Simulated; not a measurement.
## MgAl2Si2: convergence with k mesh

Input of the first run (k mesh 2 × 2 × 2); the others differ in this setting and in those tied to it:

Contents of input.yaml:

```yaml
crystal:
  lattice:
    - [4.0833765636, 0.0, 0.0]
    - [-2.0416882818, 3.5363078373, 0.0]
    - [0.0, 0.0, 6.679463]
  atoms:
    - { symbol: Si, position: [0.662123, 0.333676, 0.752336] }
    - { symbol: Si, position: [0.350481, 0.678103, 0.247972] }
    - { symbol: Al, position: [0.656404, 0.323142, 0.365623] }
    - { symbol: Al, position: [0.324377, 0.66562, 0.636812] }
    - { symbol: Mg, position: [0.00066, 0.001781, -0.004688] }
hamiltonian:
  xc: lda
  pseudopotentials: { kind: paw, source: jth, xc_functional: pbe }
kpoints:
  mp_grid: { grid: [2, 2, 2] }
scf:
  occupations: { method: gaussian, width: 0.05 }
output:
  forces: true
  stress: true
  eigenvalues: true
```

Potentials or basis: JTH PAW.

Run with:

```sh
$ dft run input.yaml --threads 2 --pin off --max-ram 5632MiB --backend cpu --events-out ev --progress --plain --runs-dir out
```

The cell isn't the ideal one: atoms moved at random, drawn with an rms of 0.05 Å.

The cell comes from a database or a generator and needn't be the stable form of this composition.

Hardware: 2 threads of AMD EPYC 9R45 96-Core Processor (Zen 5) (shared host).

```tsv
k mesh	energy less the tightest run, at zero smearing (meV/atom)	pressure (GPa)	largest force (eV/Å)	SCF cycles	CPU time (s)	peak memory (GiB)
2 × 2 × 2	456.82	-1.98	0.761	9	0.97	0.44
3 × 3 × 2	118.72	-2.50	0.677	9	1.6	0.43
4 × 4 × 2	37.35	-2.59	0.653	8	2.4	0.46
4 × 4 × 3	49.00	-2.49	0.628	8	3.1	0.49
6 × 6 × 3	6.45	-2.29	0.640	8	6.3	0.6
7 × 7 × 4	-0.20	-2.60	0.684	8	12	0.76
9 × 9 × 5	-0.03	-2.43	0.686	8	23	1.2
10 × 10 × 6	-0.53	-2.49	0.686	8	33	1.5
12 × 12 × 7	0.00	-2.48	0.687	8	58	2.3
```

Against the tightest run, the energy stays within 1 meV/atom from 7 × 7 × 4 on; the pressure stays within 0.1 GPa from 9 × 9 × 5 on; the largest force stays within 0.005 eV/Å from 7 × 7 × 4 on. Meshes of other sizes hit other points, so gaps and Fermi surfaces needn't settle smoothly. The tightest run that finished is the yardstick and may itself not be fully converged.
